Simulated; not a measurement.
# InAs: the cost of one run

Program: an electronic-structure code. Level of theory: DFT PBE, scalar-relativistic, plane waves, PAW. These are calculated values, not measurements.

### Step 1. The structure to begin with

It takes space group P6_3mc (No. 186, hexagonal). The conventional cell has a = 4.311 Å, b = 4.311 Å, c = 7.089 Å, α = 90.00°, β = 90.00°, γ = 120.00°. In (site symmetry 3m) has 4 As at 2.64 to 2.65 Å as nearest neighbours. Around As (site symmetry 3m) lie 4 In at 2.64 to 2.65 Å.

Coordinates:

```cif
data_structure
_symmetry_space_group_name_H-M 'P6_3mc'
_symmetry_Int_Tables_number 186
_cell_length_a 4.3114
_cell_length_b 4.3114
_cell_length_c 7.0888
_cell_angle_alpha 90.000
_cell_angle_beta 90.000
_cell_angle_gamma 120.000
_cell_volume 114.11
loop_
_atom_site_label
_atom_site_type_symbol
_atom_site_symmetry_multiplicity
_atom_site_Wyckoff_symbol
_atom_site_fract_x
_atom_site_fract_y
_atom_site_fract_z
_atom_site_occupancy
In1 In 2 b 0.66667 0.33333 0.50059 1
As1 As 2 b 0.66667 0.33333 0.87491 1
```

The structure comes from the Materials Project (structure only).

(A quick probe on a coarse mesh, which set the mesh and smearing, is not shown.)

### Step 3. The relaxation

Contents of input.yaml:

```yaml
crystal:
  lattice:
    - [4.3113997005, 0.0, 0.0]
    - [-2.1556998503, 3.7337816665, 0.0]
    - [0.0, 0.0, 7.08878558]
  atoms:
    - { symbol: In, position: [0.66666667, 0.33333333, 0.50058814] }
    - { symbol: In, position: [0.33333333, 0.66666667, 0.00058814] }
    - { symbol: As, position: [0.66666667, 0.33333333, 0.87491186] }
    - { symbol: As, position: [0.33333333, 0.66666667, 0.37491186] }
basis:
  ecutwfc: 240.0
kpoints:
  mp_grid: { grid: [12, 12, 6] }
hamiltonian:
  xc: pbe
scf:
  occupations: { method: gaussian, width: 0.1 }
output:
  forces: true
  stress: true
  eigenvalues: true
  write_density: true
  write_potential: true
  elf: true
  volumetric_format: npy
relax:
  adjacent_minimum: "off"
  f_tol: 0.005
  max_steps: 80
  cell: { stress_tol: 0.05 }
```

Run with:

```console
> dft run input.yaml --threads 1 --pin off --max-ram 2560MiB --backend cpu --events-out ev --progress --plain --runs-dir out
```

Q: Estimate wall time and peak memory on 1 thread of Intel Xeon 6975P-C (Granite Rapids), shared host.

About 3.4 min, with a peak of 0.45 GiB.
